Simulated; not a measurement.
# GeH₂ (triplet): one geometry, many settings at angle H2–Ge1–H3 = 108.7°

What do other methods and options give for GeH₂ (triplet) at this geometry, and how long do they take?

Program: an electronic-structure code, Gaussian basis. Level of theory: the settings change from run to run. These are calculated values, not measurements.

15 further runs of the same task are left out: 2 for a mislabelled method, 9 that didn't finish, 4 set aside as unsound or not needed.

## (1) The system

The geometry derives from a PBE0/def2-TZVP stationary point (not a proven minimum). One angle is set to the value named; bond lengths are kept. No spin-orbit coupling is included. The filled d shell of Ge may be among the frozen orbitals whatever the setting's name suggests; the logs give the count.

3 atoms, charge 0, spin multiplicity 3.

Atoms are counted from 1 here; the program's logs count them from 0.

Bond lengths: Ge1–H2 1.541 Å, Ge1–H3 1.541 Å. Angles: H2–Ge1–H3 108.7°.

## (2) CASSCF(2,6)/cc-pVDZ

Contents of in.yaml:

```yaml
crystal:
  periodic: [false, false, false]
  atoms:
    - {symbol: Ge, position_ang: [0.000000, -0.024245, 0.000000]}
    - {symbol: H, position_ang: [0.000000, 0.873629, -1.251827]}
    - {symbol: H, position_ang: [0.000000, 0.873629, 1.251827]}
basis:
  gaussian: {orbitals: cc-pVDZ, point_charges: [{charge: 0.50, position_ang: [3.524, 0.576, 0.360]}]}
magnetization: {spin_polarized: false, initial_magnetization: 2}
correlation: {active_space: {window: {electrons: 2, orbitals: 6}}}
```

Run with:

```bash
> dft run in.yaml --threads 1 --pin off --events-out ev --progress --plain --max-ram 2393MiB
```

The log of the run:

```text
Functional definition: HF
  name "HF"
  cite "Fock, Z. Phys. 61, 126 (1930) doi:10.1007/BF01340294"
  parent pbe
  exchange = exact_x
  correlation = 0
413 factors; integrals over basis functions are off by at most 1.2e-3 eV
mean field evaluation 1: about -56501.9096 eV, gradient 7.2e0 eV
mean field evaluation 2: about -56501.9110 eV, gradient 7.2e0 eV
mean field evaluation 4: about -56502.4803 eV, gradient 7.8e-1 eV
mean field evaluation 8: about -56502.4885 eV, gradient 9.8e-4 eV
mean field -56502.48846434 eV, -2076.4281523023 hartree, gradient 2.9e-6 eV, S^2 2.000000; 0 other end points of the search recorded, 0 dependent functions left out
reference -56502.48846434 eV, -2076.4281523023 hartree; 18, 16 occupied and 19, 21 virtual orbitals, 413 factors
state -56502.60454993 eV, -2076.4324183690 hartree
Total energy: -56502.60454993 eV, -2076.4324183690 hartree
```

It took 1.1 s on 1 thread of Intel Xeon Platinum 8488C, shared host.

From the report: 36 determinants; active occupations 1.00, 1.00, 0.00, 0.00, 0.00, 0.00.

## (3) MRCISD+Q(4,5)/def2-SVP

Contents of in.yaml:

```yaml
crystal:
  periodic: [false, false, false]
  atoms:
    - {symbol: Ge, position_ang: [0.000000, -0.024245, 0.000000]}
    - {symbol: H, position_ang: [0.000000, 0.873629, -1.251827]}
    - {symbol: H, position_ang: [0.000000, 0.873629, 1.251827]}
basis:
  gaussian: {orbitals: def2-SVP}
magnetization: {spin_polarized: false, initial_magnetization: 2}
correlation: {method: fic_mrcisd_q, electrons: outside_noble_gas, active_space: {window: {electrons: 4, orbitals: 5}, states: [{multiplicity: 3, weights: [1, 1, 0.5, 1]}, {multiplicity: 5, weights: [1]}]}}
accuracy: high
scf: {lower_state_search: off}
```

Same command.

The log of the run:

```text
Functional definition: HF
  name "HF"
  cite "Fock, Z. Phys. 61, 126 (1930) doi:10.1007/BF01340294"
  parent pbe
  exchange = exact_x
  correlation = 0
these checks for a lower state are left out or cut short: stability, starts, cluster_reference, orbital_swaps, neighbouring_geometries, increment
753 factors; integrals over basis functions are off by at most 4.5e-9 eV
mean field evaluation 1: about -56495.5137 eV, gradient 7.6e0 eV
mean field evaluation 2: about -56495.5238 eV, gradient 7.6e0 eV
mean field evaluation 4: about -56496.0887 eV, gradient 1.6e0 eV
mean field evaluation 8: about -56496.1026 eV, gradient 1.7e-3 eV
mean field -56496.10256493 eV, -2076.1934748275 hartree, gradient 2.4e-8 eV, S^2 2.000000; 0 other end points of the search recorded, 0 dependent functions left out
reference -56496.10256493 eV, -2076.1934748275 hartree; 18, 16 occupied and 24, 26 virtual orbitals, 753 factors
state -56496.17189909 eV, -2076.1960228107 hartree
state -56491.70270935 eV, -2076.0317831173 hartree
state -56491.15464736 eV, -2076.0116422107 hartree
state -56490.47643736 eV, -2075.9867184527 hartree
contracted CI cycle   1: correlation 0.00000000 eV, 0.0000000000 hartree, residual 1.12e1 eV
contracted CI cycle   2: correlation -2.30472968 eV, -0.0846972534 hartree, residual 1.90e0 eV
contracted CI cycle   3: correlation -2.37399984 eV, -0.0872428850 hartree, residual 4.32e-1 eV
contracted CI cycle   4: correlation -2.37780758 eV, -0.0873828168 hartree, residual 1.16e-1 eV
contracted CI cycle   5: correlation -2.37811158 eV, -0.0873939887 hartree, residual 3.72e-2 eV
contracted CI cycle   6: correlation -2.37814254 eV, -0.0873951265 hartree, residual 1.23e-2 eV
contracted CI cycle   7: correlation -2.37814577 eV, -0.0873952451 hartree, residual 3.81e-3 eV
contracted CI cycle   8: correlation -2.37814605 eV, -0.0873952554 hartree, residual 1.01e-3 eV
contracted CI cycle   9: correlation -2.37814607 eV, -0.0873952561 hartree, residual 2.50e-4 eV
contracted CI cycle  10: correlation -2.37814607 eV, -0.0873952562 hartree, residual 6.44e-5 eV
contracted CI cycle  11: correlation -2.37814607 eV, -0.0873952562 hartree, residual 1.57e-5 eV
contracted CI cycle  12: correlation -2.37814607 eV, -0.0873952562 hartree, residual 3.70e-6 eV
contracted CI cycle  13: correlation -2.37814607 eV, -0.0873952562 hartree, residual 9.32e-7 eV
state -56496.17189909 eV, -2076.1960228107 hartree; corrected -56498.68573358 eV, -2076.2884045245 hartree
contracted CI cycle   1: correlation 0.00000000 eV, 0.0000000000 hartree, residual 1.09e1 eV
contracted CI cycle   2: correlation -2.60275912 eV, -0.0956496335 hartree, residual 2.12e0 eV
contracted CI cycle   3: correlation -2.72136543 eV, -0.1000083350 hartree, residual 7.03e-1 eV
contracted CI cycle   4: correlation -2.73946827 eV, -0.1006736020 hartree, residual 3.48e-1 eV
contracted CI cycle   5: correlation -2.74388532 eV, -0.1008359256 hartree, residual 1.52e-1 eV
contracted CI cycle   6: correlation -2.74448552 eV, -0.1008579825 hartree, residual 4.72e-2 eV
contracted CI cycle   7: correlation -2.74453453 eV, -0.1008597836 hartree, residual 1.30e-2 eV
contracted CI cycle   8: correlation -2.74453810 eV, -0.1008599150 hartree, residual 3.48e-3 eV
contracted CI cycle   9: correlation -2.74453834 eV, -0.1008599236 hartree, residual 9.37e-4 eV
contracted CI cycle  10: correlation -2.74453836 eV, -0.1008599243 hartree, residual 2.53e-4 eV
contracted CI cycle  11: correlation -2.74453836 eV, -0.1008599243 hartree, residual 6.76e-5 eV
contracted CI cycle  12: correlation -2.74453836 eV, -0.1008599243 hartree, residual 1.83e-5 eV
contracted CI cycle  13: correlation -2.74453836 eV, -0.1008599243 hartree, residual 5.10e-6 eV
contracted CI cycle  14: correlation -2.74453836 eV, -0.1008599243 hartree, residual 1.43e-6 eV
contracted CI cycle  15: correlation -2.74453836 eV, -0.1008599243 hartree, residual 5.29e-7 eV
contracted CI cycle  16: correlation -2.74453836 eV, -0.1008599243 hartree, residual 2.53e-7 eV
contracted CI cycle  17: correlation -2.74453836 eV, -0.1008599243 hartree, residual 9.60e-8 eV
state -56491.70270935 eV, -2076.0317831173 hartree; corrected -56494.71907911 eV, -2076.1426326614 hartree
contracted CI cycle   1: correlation 0.00000000 eV, 0.0000000000 hartree, residual 1.13e1 eV
contracted CI cycle   2: correlation -2.34081494 eV, -0.0860233625 hartree, residual 1.91e0 eV
contracted CI cycle   3: correlation -2.41965896 eV, -0.0889208265 hartree, residual 4.80e-1 eV
contracted CI cycle   4: correlation -2.42526559 eV, -0.0891268663 hartree, residual 1.49e-1 eV
contracted CI cycle   5: correlation -2.42584664 eV, -0.0891482198 hartree, residual 5.08e-2 eV
contracted CI cycle   6: correlation -2.42591930 eV, -0.0891508901 hartree, residual 2.08e-2 eV
contracted CI cycle   7: correlation -2.42593125 eV, -0.0891513293 hartree, residual 8.09e-3 eV
contracted CI cycle   8: correlation -2.42593287 eV, -0.0891513886 hartree, residual 2.62e-3 eV
contracted CI cycle   9: correlation -2.42593303 eV, -0.0891513945 hartree, residual 8.58e-4 eV
contracted CI cycle  10: correlation -2.42593305 eV, -0.0891513951 hartree, residual 2.47e-4 eV
contracted CI cycle  11: correlation -2.42593305 eV, -0.0891513951 hartree, residual 8.03e-5 eV
contracted CI cycle  12: correlation -2.42593305 eV, -0.0891513952 hartree, residual 2.80e-5 eV
contracted CI cycle  13: correlation -2.42593305 eV, -0.0891513952 hartree, residual 9.37e-6 eV
state -56491.15464736 eV, -2076.0116422107 hartree; corrected -56493.73067820 eV, -2076.1063095977 hartree
contracted CI cycle   1: correlation 0.00000000 eV, 0.0000000000 hartree, residual 1.14e1 eV
contracted CI cycle   2: correlation -2.53038385 eV, -0.0929898915 hartree, residual 2.04e0 eV
contracted CI cycle   3: correlation -2.62750834 eV, -0.0965591506 hartree, residual 5.84e-1 eV
contracted CI cycle   4: correlation -2.63776055 eV, -0.0969359123 hartree, residual 2.27e-1 eV
contracted CI cycle   5: correlation -2.63912867 eV, -0.0969861897 hartree, residual 7.90e-2 eV
contracted CI cycle   6: correlation -2.63927655 eV, -0.0969916241 hartree, residual 2.72e-2 eV
contracted CI cycle   7: correlation -2.63929505 eV, -0.0969923039 hartree, residual 9.83e-3 eV
contracted CI cycle   8: correlation -2.63929772 eV, -0.0969924022 hartree, residual 3.50e-3 eV
contracted CI cycle   9: correlation -2.63929808 eV, -0.0969924154 hartree, residual 1.34e-3 eV
contracted CI cycle  10: correlation -2.63929813 eV, -0.0969924171 hartree, residual 4.83e-4 eV
contracted CI cycle  11: correlation -2.63929813 eV, -0.0969924174 hartree, residual 1.79e-4 eV
contracted CI cycle  12: correlation -2.63929813 eV, -0.0969924174 hartree, residual 6.70e-5 eV
contracted CI cycle  13: correlation -2.63929813 eV, -0.0969924174 hartree, residual 2.48e-5 eV
contracted CI cycle  14: correlation -2.63929813 eV, -0.0969924174 hartree, residual 7.97e-6 eV
contracted CI cycle  15: correlation -2.63929813 eV, -0.0969924174 hartree, residual 2.04e-6 eV
contracted CI cycle  16: correlation -2.63929813 eV, -0.0969924174 hartree, residual 5.02e-7 eV
state -56490.47643736 eV, -2075.9867184527 hartree; corrected -56493.32744316 eV, -2076.0914909836 hartree
state -56488.00735412 eV, -2075.8959813174 hartree
contracted CI cycle   1: correlation 0.00000000 eV, 0.0000000000 hartree, residual 9.98e0 eV
contracted CI cycle   2: correlation -2.18075394 eV, -0.0801412291 hartree, residual 1.69e0 eV
contracted CI cycle   3: correlation -2.25533231 eV, -0.0828819337 hartree, residual 5.42e-1 eV
contracted CI cycle   4: correlation -2.26562213 eV, -0.0832600775 hartree, residual 2.52e-1 eV
contracted CI cycle   5: correlation -2.26796703 eV, -0.0833462511 hartree, residual 1.18e-1 eV
contracted CI cycle   6: correlation -2.26840862 eV, -0.0833624793 hartree, residual 4.35e-2 eV
contracted CI cycle   7: correlation -2.26845651 eV, -0.0833642393 hartree, residual 1.23e-2 eV
contracted CI cycle   8: correlation -2.26846061 eV, -0.0833643899 hartree, residual 3.99e-3 eV
contracted CI cycle   9: correlation -2.26846111 eV, -0.0833644082 hartree, residual 1.50e-3 eV
contracted CI cycle  10: correlation -2.26846118 eV, -0.0833644106 hartree, residual 5.46e-4 eV
contracted CI cycle  11: correlation -2.26846119 eV, -0.0833644109 hartree, residual 1.65e-4 eV
contracted CI cycle  12: correlation -2.26846119 eV, -0.0833644110 hartree, residual 4.93e-5 eV
contracted CI cycle  13: correlation -2.26846119 eV, -0.0833644110 hartree, residual 1.57e-5 eV
contracted CI cycle  14: correlation -2.26846119 eV, -0.0833644110 hartree, residual 5.55e-6 eV
contracted CI cycle  15: correlation -2.26846119 eV, -0.0833644110 hartree, residual 1.88e-6 eV
state -56488.00735412 eV, -2075.8959813174 hartree; corrected -56490.43977706 eV, -2075.9853712116 hartree
Total energy: -56494.23052711 eV, -2076.1246787066 hartree
Checks for a lower state left out: stability, starts, cluster_reference, orbital_swaps, neighbouring_geometries, increment
```

Run time: 2.6 s. Hardware: 1 thread of Intel Xeon Platinum 8488C, shared host.

From the report: 48 determinants; active occupations (of the averaged states) 1.52, 1.21, 0.70, 0.42, 0.16.

## (4) BCCD/cc-pVDZ

Contents of in.yaml:

```yaml
crystal:
  periodic: [false, false, false]
  atoms:
    - {symbol: Ge, position_ang: [0.000000, -0.024245, 0.000000]}
    - {symbol: H, position_ang: [0.000000, 0.873629, -1.251827]}
    - {symbol: H, position_ang: [0.000000, 0.873629, 1.251827]}
basis:
  gaussian: {orbitals: cc-pVDZ}
magnetization: {spin_polarized: false, initial_magnetization: 2}
hamiltonian: {xc: {name: r2SCAN}}
correlation: {method: bccd, electrons: outside_noble_gas}
output: {forces: true}
```

The command is unchanged.

The log of the run (excerpt; [...] marks lines left out):

```text
Functional definition: r2SCAN
  name "r2SCAN"
  cite "Furness, Kaplan, Ning, Perdew & Sun, J. Phys. Chem. Lett. 11, 8208 (2020) doi:10.1021/acs.jpclett.0c02405"
  cite "Furness, Kaplan, Ning, Perdew & Sun, J. Phys. Chem. Lett. 11, 9248 (2020) doi:10.1021/acs.jpclett.0c03077"
  parent r2scan
[...]
413 factors; integrals over basis functions are off by at most 1.2e-3 eV
[...]
mean field -56546.90407773 eV, -2078.0603959884 hartree, gradient 5.6e-7 eV, S^2 2.000000; 0 other end points of the search recorded, 0 dependent functions left out
14 core orbitals not correlated: weight in the atoms' cores, before any rotation towards them, 0.999 or more for the frozen orbitals, at most 0.000 for the correlated occupied ones
reference -56502.00791189 eV, -2076.4104923254 hartree; 4, 2 occupied and 19, 21 virtual orbitals, 413 factors
second order -2.01404649 eV of doubles, -0.16405425 eV of singles
cycle   1  -2.55738102 eV  change   -3.8e-1 eV  update   4.4e-2
[...]
cycle  10  -2.68857449 eV  change   -8.4e-7 eV  update   1.5e-6
[...]
Total energy: -56504.69648638 eV, -2076.5092956154 hartree
Atom 0 at     0.000000    -0.024245     0.000000 Å, force    -0.000000     0.404615    -0.000000 eV/Å
Atom 1 at     0.000000     0.873629    -1.251827 Å, force     0.000000    -0.202308    -0.363260 eV/Å
Atom 2 at     0.000000     0.873629     1.251827 Å, force     0.000000    -0.202308     0.363261 eV/Å
Dipole moment:    -0.000000    -0.064628     0.000000 e Å
```

It took 2.6 s on 1 thread of Intel Xeon Platinum 8488C, shared host.

From the report: correlation -2.6886 eV; largest double amplitude 0.04.

(Part 1 of 2 ends here.)
